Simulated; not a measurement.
**C3H9MgN: a spread of methods and bases**

Aim: run C3H9MgN under a spread of inputs, and see what each costs and gives.

Method: the settings change from run to run; program: unnamed code, Gaussian basis.

## Step 1: The molecule

The structure was relaxed beforehand with PBE0-D4 in a triple-zeta def2 set.

SMILES `C[CH](C)[Mg][NH2]`, 14 atoms, charge 0, spin multiplicity 1.

Atoms are counted from 1 here; the program's logs count them from 0.

Bond lengths: C1–C2 1.528 Å, C1–H6 1.101 Å, C1–H7 1.095 Å, C1–H8 1.096 Å, C2–C3 1.528 Å, C2–Mg4 2.112 Å, C2–H9 1.099 Å, C3–H10 1.095 Å, C3–H11 1.101 Å, C3–H12 1.096 Å, Mg4–N5 1.893 Å, N5–H13 1.010 Å, N5–H14 1.010 Å. Angles: C2–C1–H6 111.6°, C2–C1–H7 112.7°, C2–C1–H8 112.0°, H6–C1–H7 106.9°, H6–C1–H8 106.2°, H7–C1–H8 107.1°, C1–C2–C3 110.3°, C1–C2–Mg4 112.9°, C1–C2–H9 107.4°, C3–C2–Mg4 113.0°, C3–C2–H9 107.4°, Mg4–C2–H9 105.5°, C2–C3–H10 112.7°, C2–C3–H11 111.6°, C2–C3–H12 112.0°, H10–C3–H11 106.9°, H10–C3–H12 107.0°, H11–C3–H12 106.2° and more.

## Step 2: SPW92/aug-pcseg-2

Set apart from the defaults: charge -1, multiplicity 2.

in.yaml reads:

```yaml
crystal:
  periodic: [false, false, false]
  atoms:
    - {symbol: C, position_ang: [-0.520721, 0.533748, 1.633883]}
    - {symbol: C, position_ang: [0.477558, 0.307227, 0.499954]}
    - {symbol: C, position_ang: [1.325469, -0.931824, 0.781508]}
    - {symbol: Mg, position_ang: [-0.437613, 0.264998, -1.402580]}
    - {symbol: N, position_ang: [-1.262385, 0.226898, -3.106332]}
    - {symbol: H, position_ang: [-0.018069, 0.585646, 2.611691]}
    - {symbol: H, position_ang: [-1.087876, 1.462987, 1.518721]}
    - {symbol: H, position_ang: [-1.250107, -0.280951, 1.706926]}
    - {symbol: H, position_ang: [1.155367, 1.172576, 0.480342]}
    - {symbol: H, position_ang: [2.116632, -1.080368, 0.039641]}
    - {symbol: H, position_ang: [1.816818, -0.871434, 1.764565]}
    - {symbol: H, position_ang: [0.722466, -1.846834, 0.795774]}
    - {symbol: H, position_ang: [-0.923114, -0.249802, -3.929026]}
    - {symbol: H, position_ang: [-2.127325, 0.678030, -3.366263]}
basis:
  gaussian: {orbitals: aug-pcseg-2}
total_charge: -1
magnetization: {spin_polarized: true, initial_magnetization: 1}
hamiltonian: {xc: {name: SPW92}}
```

Command:

```console
$ dft run in.yaml --threads 4 --pin off --events-out ev --progress --plain --max-ram 10444MiB
```

What it wrote:

```text
Functional definition: SPW92
  name "SPW92"
  cite "Dirac, Proc. Camb. Phil. Soc. 26, 376 (1930) doi:10.1017/S0305004100016108"
  cite "Slater, Phys. Rev. 81, 385 (1951) doi:10.1103/PhysRev.81.385"
  cite "Perdew & Wang, Phys. Rev. B 45, 13244 (1992) doi:10.1103/PhysRevB.45.13244"
  exchange = slater_x
  correlation = pw_c
1615 factors; their error is unknown
mean field evaluation 1: about -10102.5464 eV, gradient 7.0e1 eV
mean field evaluation 2: about -9840.4945 eV, gradient 1.7e2 eV
mean field evaluation 4: about -10122.6991 eV, gradient 2.3e1 eV
mean field evaluation 8: about -10125.5933 eV, gradient 3.4e-1 eV
mean field evaluation 16: about -10125.5267 eV, gradient 1.0e-2 eV
mean field evaluation 32: about -10124.8815 eV, gradient 3.2e0 eV
mean field evaluation 64: about -10125.1486 eV, gradient 1.4e-2 eV
mean field -10125.52665866 eV, -372.1062413774 hartree, gradient 1.3e-5 eV, S^2 0.750416; 10 other end points of the search recorded, 0 dependent functions left out
reference -10125.52670301 eV, -372.1062430073 hartree; 24, 23 occupied and 395, 396 virtual orbitals, 1615 factors
Total energy: -10125.52670301 eV, -372.1062430073 hartree
```

Run time: 12 s. Hardware: 4 threads of AMD EPYC 9R45, shared host; peak memory 2.5 GiB.

⟨S²⟩ 0.750.

## Step 3: wB97/6-31++G**

Options: atoms shaken by 0.08 Å.

in.yaml reads:

```yaml
crystal:
  periodic: [false, false, false]
  atoms:
    - {symbol: C, position_ang: [-0.445089, 0.511894, 1.739582]}
    - {symbol: C, position_ang: [0.474233, 0.316952, 0.487063]}
    - {symbol: C, position_ang: [1.390282, -0.906281, 0.798546]}
    - {symbol: Mg, position_ang: [-0.316948, 0.193328, -1.376500]}
    - {symbol: N, position_ang: [-1.161809, 0.091253, -3.081760]}
    - {symbol: H, position_ang: [-0.150216, 0.516840, 2.685627]}
    - {symbol: H, position_ang: [-1.089009, 1.427863, 1.313661]}
    - {symbol: H, position_ang: [-1.341917, -0.287347, 1.758677]}
    - {symbol: H, position_ang: [1.156573, 1.088650, 0.527842]}
    - {symbol: H, position_ang: [2.302856, -0.964513, 0.124973]}
    - {symbol: H, position_ang: [1.811672, -0.958509, 1.826779]}
    - {symbol: H, position_ang: [0.708368, -1.715167, 0.675287]}
    - {symbol: H, position_ang: [-0.873048, -0.276348, -3.954247]}
    - {symbol: H, position_ang: [-2.039185, 0.741012, -3.439481]}
basis:
  gaussian: {orbitals: "6-31++G**"}
hamiltonian: {xc: {name: wB97}}
output: {forces: true}
```

The command is unchanged.

What it wrote:

```text
Functional definition: wB97
  name "wB97"
  cite "Chai & Head-Gordon, J. Chem. Phys. 128, 084106 (2008) doi:10.1063/1.2834918"
  cite "Becke, J. Chem. Phys. 107, 8554 (1997) doi:10.1063/1.475007"
  parameter omega = 0.4/bohr
  parameter cx1 = 1.13116
  parameter cx2 = -2.74915
  parameter cx3 = 12.0900
  parameter cx4 = -5.71642
  parameter css1 = -2.55352
  parameter css2 = 11.8926
  parameter css3 = -26.9452
  parameter css4 = 17.0927
  parameter cos1 = 3.99051
  parameter cos2 = -17.0066
  parameter cos3 = 1.07292
  parameter cos4 = 8.88211
  # The coefficients of nought are those of the uniform gas.
  exchange = spin_sum(e_x_unif_sr(omega)*poly(b97_u_x, 1, cx1, cx2, cx3, cx4)) + exact_x_lr(omega)
  correlation = spin_sum(e_c_pw_same_spin*poly(b97_u_same, 1, css1, css2, css3, css4))
      + integral(e_c_pw_opposite_spin*poly(b97_u_opposite, 1, cos1, cos2, cos3, cos4))
1570 factors; their error is unknown
600 factors; integrals over basis functions are off by at most 2.1e-5 eV
mean field evaluation 1: about -10179.1362 eV, gradient 6.9e1 eV
mean field evaluation 2: about -10180.8230 eV, gradient 6.4e1 eV
mean field evaluation 4: about -10189.8616 eV, gradient 2.7e0 eV
mean field evaluation 8: about -10189.8833 eV, gradient 1.6e-1 eV
mean field evaluation 16: about -10189.7915 eV, gradient 3.3e-4 eV
mean field -10189.79146234 eV, -374.4679293522 hartree, gradient 3.2e-5 eV, S^2 0.000000; 0 other end points of the search recorded, 0 dependent functions left out
the calculation of the forces begins
reference -10189.79143733 eV, -374.4679284333 hartree; 23, 23 occupied and 130, 130 virtual orbitals, 1570 factors
Total energy: -10189.79143733 eV, -374.4679284333 hartree
Atom 0 at    -0.445089     0.511894     1.739582 Å, force    -6.199448     0.009840    -7.727702 eV/Å
Atom 1 at     0.474233     0.316952     0.487063 Å, force     0.174672    -2.414307     2.738710 eV/Å
Atom 2 at     1.390282    -0.906281     0.798546 Å, force     0.927837     0.696893    -0.661151 eV/Å
Atom 3 at    -0.316948     0.193328    -1.376500 Å, force    -0.458097     0.019565    -0.584035 eV/Å
Atom 4 at    -1.161809     0.091253    -3.081760 Å, force    -3.606435     2.869681    -0.795674 eV/Å
Atom 5 at    -0.150216     0.516840     2.685627 Å, force     2.209827     0.723824     4.355094 eV/Å
Atom 6 at    -1.089009     1.427863     1.313661 Å, force     1.233535    -1.232883     2.154777 eV/Å
Atom 7 at    -1.341917    -0.287347     1.758677 Å, force     1.961790     1.183630    -0.164275 eV/Å
Atom 8 at     1.156573     1.088650     0.527842 Å, force     1.553818     2.688115    -0.089893 eV/Å
Atom 9 at     2.302856    -0.964513     0.124973 Å, force    -1.085206    -0.253057     0.369913 eV/Å
Atom 10 at     1.811672    -0.958509     1.826779 Å, force    -0.385402     0.308041    -0.225882 eV/Å
Atom 11 at     0.708368    -1.715167     0.675287 Å, force     0.029029    -1.706879    -0.068151 eV/Å
Atom 12 at    -0.873048    -0.276348    -3.954247 Å, force     0.660748    -0.728315    -0.940627 eV/Å
Atom 13 at    -2.039185     0.741012    -3.439481 Å, force     2.983330    -2.164147     1.638896 eV/Å
Dipole moment:     0.112914     0.086370    -0.100395 e Å
```

It took 2.4 s on 4 threads of AMD EPYC 9R45, shared host.

Largest force 9.907 eV/Å, dipole 0.84 D.

## Step 4: RPA/cc-pVTZ-DK

in.yaml reads:

```yaml
crystal:
  periodic: [false, false, false]
  atoms:
    - {symbol: C, position_ang: [-0.520721, 0.533748, 1.633883]}
    - {symbol: C, position_ang: [0.477558, 0.307227, 0.499954]}
    - {symbol: C, position_ang: [1.325469, -0.931824, 0.781508]}
    - {symbol: Mg, position_ang: [-0.437613, 0.264998, -1.402580]}
    - {symbol: N, position_ang: [-1.262385, 0.226898, -3.106332]}
    - {symbol: H, position_ang: [-0.018069, 0.585646, 2.611691]}
    - {symbol: H, position_ang: [-1.087876, 1.462987, 1.518721]}
    - {symbol: H, position_ang: [-1.250107, -0.280951, 1.706926]}
    - {symbol: H, position_ang: [1.155367, 1.172576, 0.480342]}
    - {symbol: H, position_ang: [2.116632, -1.080368, 0.039641]}
    - {symbol: H, position_ang: [1.816818, -0.871434, 1.764565]}
    - {symbol: H, position_ang: [0.722466, -1.846834, 0.795774]}
    - {symbol: H, position_ang: [-0.923114, -0.249802, -3.929026]}
    - {symbol: H, position_ang: [-2.127325, 0.678030, -3.366263]}
basis:
  gaussian: {orbitals: cc-pVTZ-DK}
hamiltonian: {xc: {name: r2SCAN}}
correlation: {method: rpa}
```

Launched as before.

What it wrote:

```text
Functional definition: r2SCAN
  name "r2SCAN"
  cite "Furness, Kaplan, Ning, Perdew & Sun, J. Phys. Chem. Lett. 11, 8208 (2020) doi:10.1021/acs.jpclett.0c02405"
  cite "Furness, Kaplan, Ning, Perdew & Sun, J. Phys. Chem. Lett. 11, 9248 (2020) doi:10.1021/acs.jpclett.0c03077"
  parent r2scan
  parameter k0 = 0.174
  parameter k1 = 0.065
  parameter a1 = 4.9479
  exchange = r2scan_x(k0 = k0, k1 = k1, a1 = a1)
  correlation = r2scan_c
1572 factors; integrals over basis functions are off by at most 1.1e-3 eV
mean field evaluation 1: about -10177.4736 eV, gradient 1.0e2 eV
mean field evaluation 2: about -10177.4684 eV, gradient 1.0e2 eV
mean field evaluation 4: about -10199.5813 eV, gradient 2.4e1 eV
mean field evaluation 8: about -10201.1427 eV, gradient 4.6e-1 eV
mean field evaluation 16: about -10201.1400 eV, gradient 3.3e-4 eV
mean field evaluation 32: about -10155.2703 eV, gradient 7.6e1 eV
mean field evaluation 64: about -10196.1080 eV, gradient 2.6e1 eV
mean field -10201.13999539 eV, -374.8849802497 hartree, gradient 1.4e-6 eV, S^2 0.000000; 2 other end points of the search recorded, 0 dependent functions left out
5 core orbitals not correlated: weight in the atoms' cores, before any rotation towards them, 1.000 or more for the frozen orbitals, at most 0.000 for the correlated occupied ones
reference -10158.44836944 eV, -373.3160919332 hartree; 18, 18 occupied and 257, 257 virtual orbitals, 1572 factors
Total energy: -10194.44568196 eV, -374.6389687685 hartree
Relativity: scalar
```

It took 6.5 s on 4 threads of AMD EPYC 9R45, shared host; peak memory 0.84 GiB.

## Step 5: B3LYP/pcseg-2

Set apart from the defaults: the search for lower states set to light.

in.yaml, as its differences from that of step 4:

```diff
@@ -18,4 +18,5 @@
 basis:
-  gaussian: {orbitals: cc-pVTZ-DK}
-hamiltonian: {xc: {name: r2SCAN}}
-correlation: {method: rpa}
+  gaussian: {orbitals: pcseg-2}
+hamiltonian: {xc: {name: B3LYP}}
+scf: {lower_state_search: light}
+output: {forces: true}
```

Same command.

What it wrote:

```text
Functional definition: B3LYP
  name "B3LYP"
  cite "Stephens, Devlin, Chabalowski & Frisch, J. Phys. Chem. 98, 11623 (1994) doi:10.1021/j100096a001"
  cite "Becke, Phys. Rev. A 38, 3098 (1988) doi:10.1103/PhysRevA.38.3098"
  cite "Lee, Yang & Parr, Phys. Rev. B 37, 785 (1988) doi:10.1103/PhysRevB.37.785"
  cite "Vosko, Wilk & Nusair, Can. J. Phys. 58, 1200 (1980) doi:10.1139/p80-159"
  parameter a0 = 0.2
  parameter ax = 0.72
  parameter ac = 0.81
  exchange = (1 - a0 - ax)*slater_x + ax*b88_x + a0*exact_x
  correlation = (1 - ac)*vwn_rpa_c + ac*lyp_c
1317 factors; their error is unknown
mean field evaluation 1: about -10170.8784 eV, gradient 1.1e2 eV
mean field evaluation 2: about -10112.1869 eV, gradient 1.7e2 eV
mean field evaluation 4: about -10195.1867 eV, gradient 1.3e1 eV
mean field evaluation 8: about -10195.5273 eV, gradient 2.6e-1 eV
mean field evaluation 16: about -10195.5411 eV, gradient 1.9e-4 eV
mean field -10195.54108136 eV, -374.6792239542 hartree, gradient 2.1e-5 eV, S^2 0.000000; 0 other end points of the search recorded, 0 dependent functions left out
the calculation of the forces begins
reference -10195.54142167 eV, -374.6792364602 hartree; 23, 23 occupied and 242, 242 virtual orbitals, 1317 factors
Total energy: -10195.54142167 eV, -374.6792364602 hartree
Atom 0 at    -0.520721     0.533748     1.633883 Å, force    -0.194320     0.056690     0.180020 eV/Å
Atom 1 at     0.477558     0.307227     0.499954 Å, force     0.114165     0.170546    -0.046079 eV/Å
Atom 2 at     1.325469    -0.931824     0.781508 Å, force     0.155264    -0.220971     0.018357 eV/Å
Atom 3 at    -0.437613     0.264998    -1.402580 Å, force     0.032335     0.010502     0.050991 eV/Å
Atom 4 at    -1.262385     0.226898    -3.106332 Å, force    -0.068616    -0.003410    -0.141265 eV/Å
Atom 5 at    -0.018069     0.585646     2.611691 Å, force    -0.031163     0.003019    -0.039316 eV/Å
Atom 6 at    -1.087876     1.462987     1.518721 Å, force     0.024810    -0.046315     0.017722 eV/Å
Atom 7 at    -1.250107    -0.280951     1.706926 Å, force     0.031223     0.049058     0.006207 eV/Å
Atom 8 at     1.155367     1.172576     0.480342 Å, force    -0.042758    -0.047299    -0.011580 eV/Å
Atom 9 at     2.116632    -1.080368     0.039641 Å, force    -0.033288    -0.000225     0.044199 eV/Å
Atom 10 at     1.816818    -0.871434     1.764565 Å, force    -0.014287    -0.010296    -0.047263 eV/Å
Atom 11 at     0.722466    -1.846834     0.795774 Å, force     0.042595     0.040143     0.000875 eV/Å
Atom 12 at    -0.923114    -0.249802    -3.929026 Å, force    -0.001773    -0.005482    -0.019335 eV/Å
Atom 13 at    -2.127325     0.678030    -3.366263 Å, force    -0.014186     0.004039    -0.013533 eV/Å
Dipole moment:     0.002115     0.038118    -0.063584 e Å
```

Wall time 1.9 s (4 threads of AMD EPYC 9R45, shared host); peak memory 0.67 GiB.

Largest force 0.271 eV/Å, dipole 0.36 D.

## Step 6: PBE0/def2-TZVPD

Set apart from the defaults: charge +1, multiplicity 2, restricted open-shell orbitals, density fitting with def2-universal-jkfit, a grid of angular degree 23, D3(BJ) with three-body dispersion.

in.yaml, as its differences from that of step 5:

```diff
@@ -18,5 +18,5 @@
 basis:
-  gaussian: {orbitals: pcseg-2}
-hamiltonian: {xc: {name: B3LYP}}
-scf: {lower_state_search: light}
-output: {forces: true}
+  gaussian: {orbitals: def2-TZVPD, fitting: {mean_field: def2-universal-jkfit}, final_grid: {core_spheres: 8, valence_spheres: 7, degree: 23}}
+total_charge: 1
+magnetization: {spin_polarized: false, initial_magnetization: 1}
+hamiltonian: {xc: {name: PBE0}, dispersion: d3bjatm}
```

Same command.

What it wrote:

```text
Functional definition: PBE0
  name "PBE0"
  cite "Adamo & Barone, J. Chem. Phys. 110, 6158 (1999) doi:10.1063/1.478522"
  cite "Perdew, Burke & Ernzerhof, Phys. Rev. Lett. 77, 3865 (1996) doi:10.1103/PhysRevLett.77.3865"
  parent pbe
  parameter a = 0.25
  parameter kappa = 0.804
  parameter beta = 0.06672455060314922
  exchange = (1 - a)*pbe_x(kappa = kappa, mu = beta*pi^2/3) + a*exact_x
  correlation = pbe_c(beta = beta)
576 factors; integrals over basis functions are off by at most 7.6e-1 eV
mean field evaluation 1: about -10153.3478 eV, gradient 1.1e2 eV
mean field evaluation 2: about -10153.3432 eV, gradient 1.1e2 eV
mean field evaluation 4: about -10170.1470 eV, gradient 5.3e1 eV
mean field evaluation 8: about -10174.5950 eV, gradient 2.7e1 eV
mean field evaluation 16: about -10177.5665 eV, gradient 2.7e-1 eV
mean field evaluation 32: about -10177.5619 eV, gradient 2.7e-3 eV
mean field evaluation 64: about -10117.7725 eV, gradient 9.4e1 eV
mean field evaluation 96: about -10177.1819 eV, gradient 7.3e0 eV
mean field -10177.56677509 eV, -374.0186803819 hartree, gradient 1.2e-5 eV, S^2 0.750000; 4 other end points of the search recorded, 0 dependent functions left out
reference -10177.56682594 eV, -374.0186822506 hartree; 23, 22 occupied and 241, 242 virtual orbitals, 576 factors
Total energy: -10177.79483579 eV, -374.0270614582 hartree
```

Run time: 11 s. Hardware: 4 threads of AMD EPYC 9R45, shared host; peak memory 0.79 GiB.

## Step 7: revPBE0/def2-mTZVP

Set apart from the defaults: coordinates scaled by 0.96.

in.yaml reads:

```yaml
crystal:
  periodic: [false, false, false]
  atoms:
    - {symbol: C, position_ang: [-0.499892, 0.512398, 1.568527]}
    - {symbol: C, position_ang: [0.458455, 0.294938, 0.479956]}
    - {symbol: C, position_ang: [1.272450, -0.894551, 0.750248]}
    - {symbol: Mg, position_ang: [-0.420108, 0.254399, -1.346477]}
    - {symbol: N, position_ang: [-1.211889, 0.217822, -2.982079]}
    - {symbol: H, position_ang: [-0.017346, 0.562220, 2.507223]}
    - {symbol: H, position_ang: [-1.044361, 1.404468, 1.457972]}
    - {symbol: H, position_ang: [-1.200103, -0.269713, 1.638649]}
    - {symbol: H, position_ang: [1.109152, 1.125673, 0.461128]}
    - {symbol: H, position_ang: [2.031967, -1.037153, 0.038056]}
    - {symbol: H, position_ang: [1.744145, -0.836577, 1.693982]}
    - {symbol: H, position_ang: [0.693568, -1.772961, 0.763943]}
    - {symbol: H, position_ang: [-0.886190, -0.239810, -3.771864]}
    - {symbol: H, position_ang: [-2.042232, 0.650909, -3.231612]}
basis:
  gaussian: {orbitals: def2-mTZVP}
hamiltonian: {xc: {name: revPBE0}}
output: {forces: true}
```

Launched as before.

What it wrote:

```text
Functional definition: revPBE0
  name "revPBE0"
  cite "Zhang & Yang, Phys. Rev. Lett. 80, 890 (1998) doi:10.1103/PhysRevLett.80.890"
  cite "Adamo & Barone, J. Chem. Phys. 110, 6158 (1999) doi:10.1063/1.478522"
  cite "Perdew, Burke & Ernzerhof, Phys. Rev. Lett. 77, 3865 (1996) doi:10.1103/PhysRevLett.77.3865"
  parameter a = 0.25
  parameter kappa = 1.245
  parameter beta = 0.06672455060314922
  exchange = (1 - a)*pbe_x(kappa = kappa, mu = beta*pi^2/3) + a*exact_x
  correlation = pbe_c(beta = beta)
1155 factors; integrals over basis functions are off by at most 1.0e-3 eV
mean field evaluation 1: about -10168.9605 eV, gradient 9.8e1 eV
mean field evaluation 2: about -10145.8071 eV, gradient 1.3e2 eV
mean field evaluation 4: about -10189.2802 eV, gradient 6.4e0 eV
mean field evaluation 8: about -10189.5898 eV, gradient 2.2e-1 eV
mean field evaluation 16: about -10189.5899 eV, gradient 1.8e-5 eV
mean field -10189.58991620 eV, -374.4605226683 hartree, gradient 1.8e-5 eV, S^2 0.000000; 0 other end points of the search recorded, 0 dependent functions left out
the calculation of the forces begins
reference -10189.58996460 eV, -374.4605244471 hartree; 23, 23 occupied and 94, 94 virtual orbitals, 1155 factors
Total energy: -10189.58996460 eV, -374.4605244471 hartree
Atom 0 at    -0.499892     0.512398     1.568527 Å, force    -0.215078     0.134850     0.121610 eV/Å
Atom 1 at     0.458455     0.294938     0.479956 Å, force    -0.277949     0.167662    -0.894281 eV/Å
Atom 2 at     1.272450    -0.894551     0.750248 Å, force     0.195476    -0.191238    -0.067412 eV/Å
Atom 3 at    -0.420108     0.254399    -1.346477 Å, force     0.246918     0.037948     0.458719 eV/Å
Atom 4 at    -1.211889     0.217822    -2.982079 Å, force     0.395258     0.017995     0.815187 eV/Å
Atom 5 at    -0.017346     0.562220     2.507223 Å, force     0.709803     0.094980     1.541212 eV/Å
Atom 6 at    -1.044361     1.404468     1.457972 Å, force    -0.936924     1.449782    -0.096280 eV/Å
Atom 7 at    -1.200103    -0.269713     1.638649 Å, force    -1.175695    -1.235345     0.180201 eV/Å
Atom 8 at     1.109152     1.125673     0.461128 Å, force     1.034922     1.338607    -0.059970 eV/Å
Atom 9 at     2.031967    -1.037153     0.038056 Å, force     1.280343    -0.309596    -1.119890 eV/Å
Atom 10 at     1.744145    -0.836577     1.693982 Å, force     0.793112     0.028177     1.502769 eV/Å
Atom 11 at     0.693568    -1.772961     0.763943 Å, force    -0.873851    -1.474910     0.039940 eV/Å
Atom 12 at    -0.886190    -0.239810    -3.771864 Å, force     0.744389    -1.056185    -1.833764 eV/Å
Atom 13 at    -2.042232     0.650909    -3.231612 Å, force    -1.920723     0.997274    -0.588042 eV/Å
Dipole moment:     0.000349     0.039458    -0.069818 e Å
```

Run time: 0.9 s. Hardware: 4 threads of AMD EPYC 9R45, shared host.

Largest force 2.243 eV/Å, dipole 0.39 D.

(Continued in part 2 of 2.)
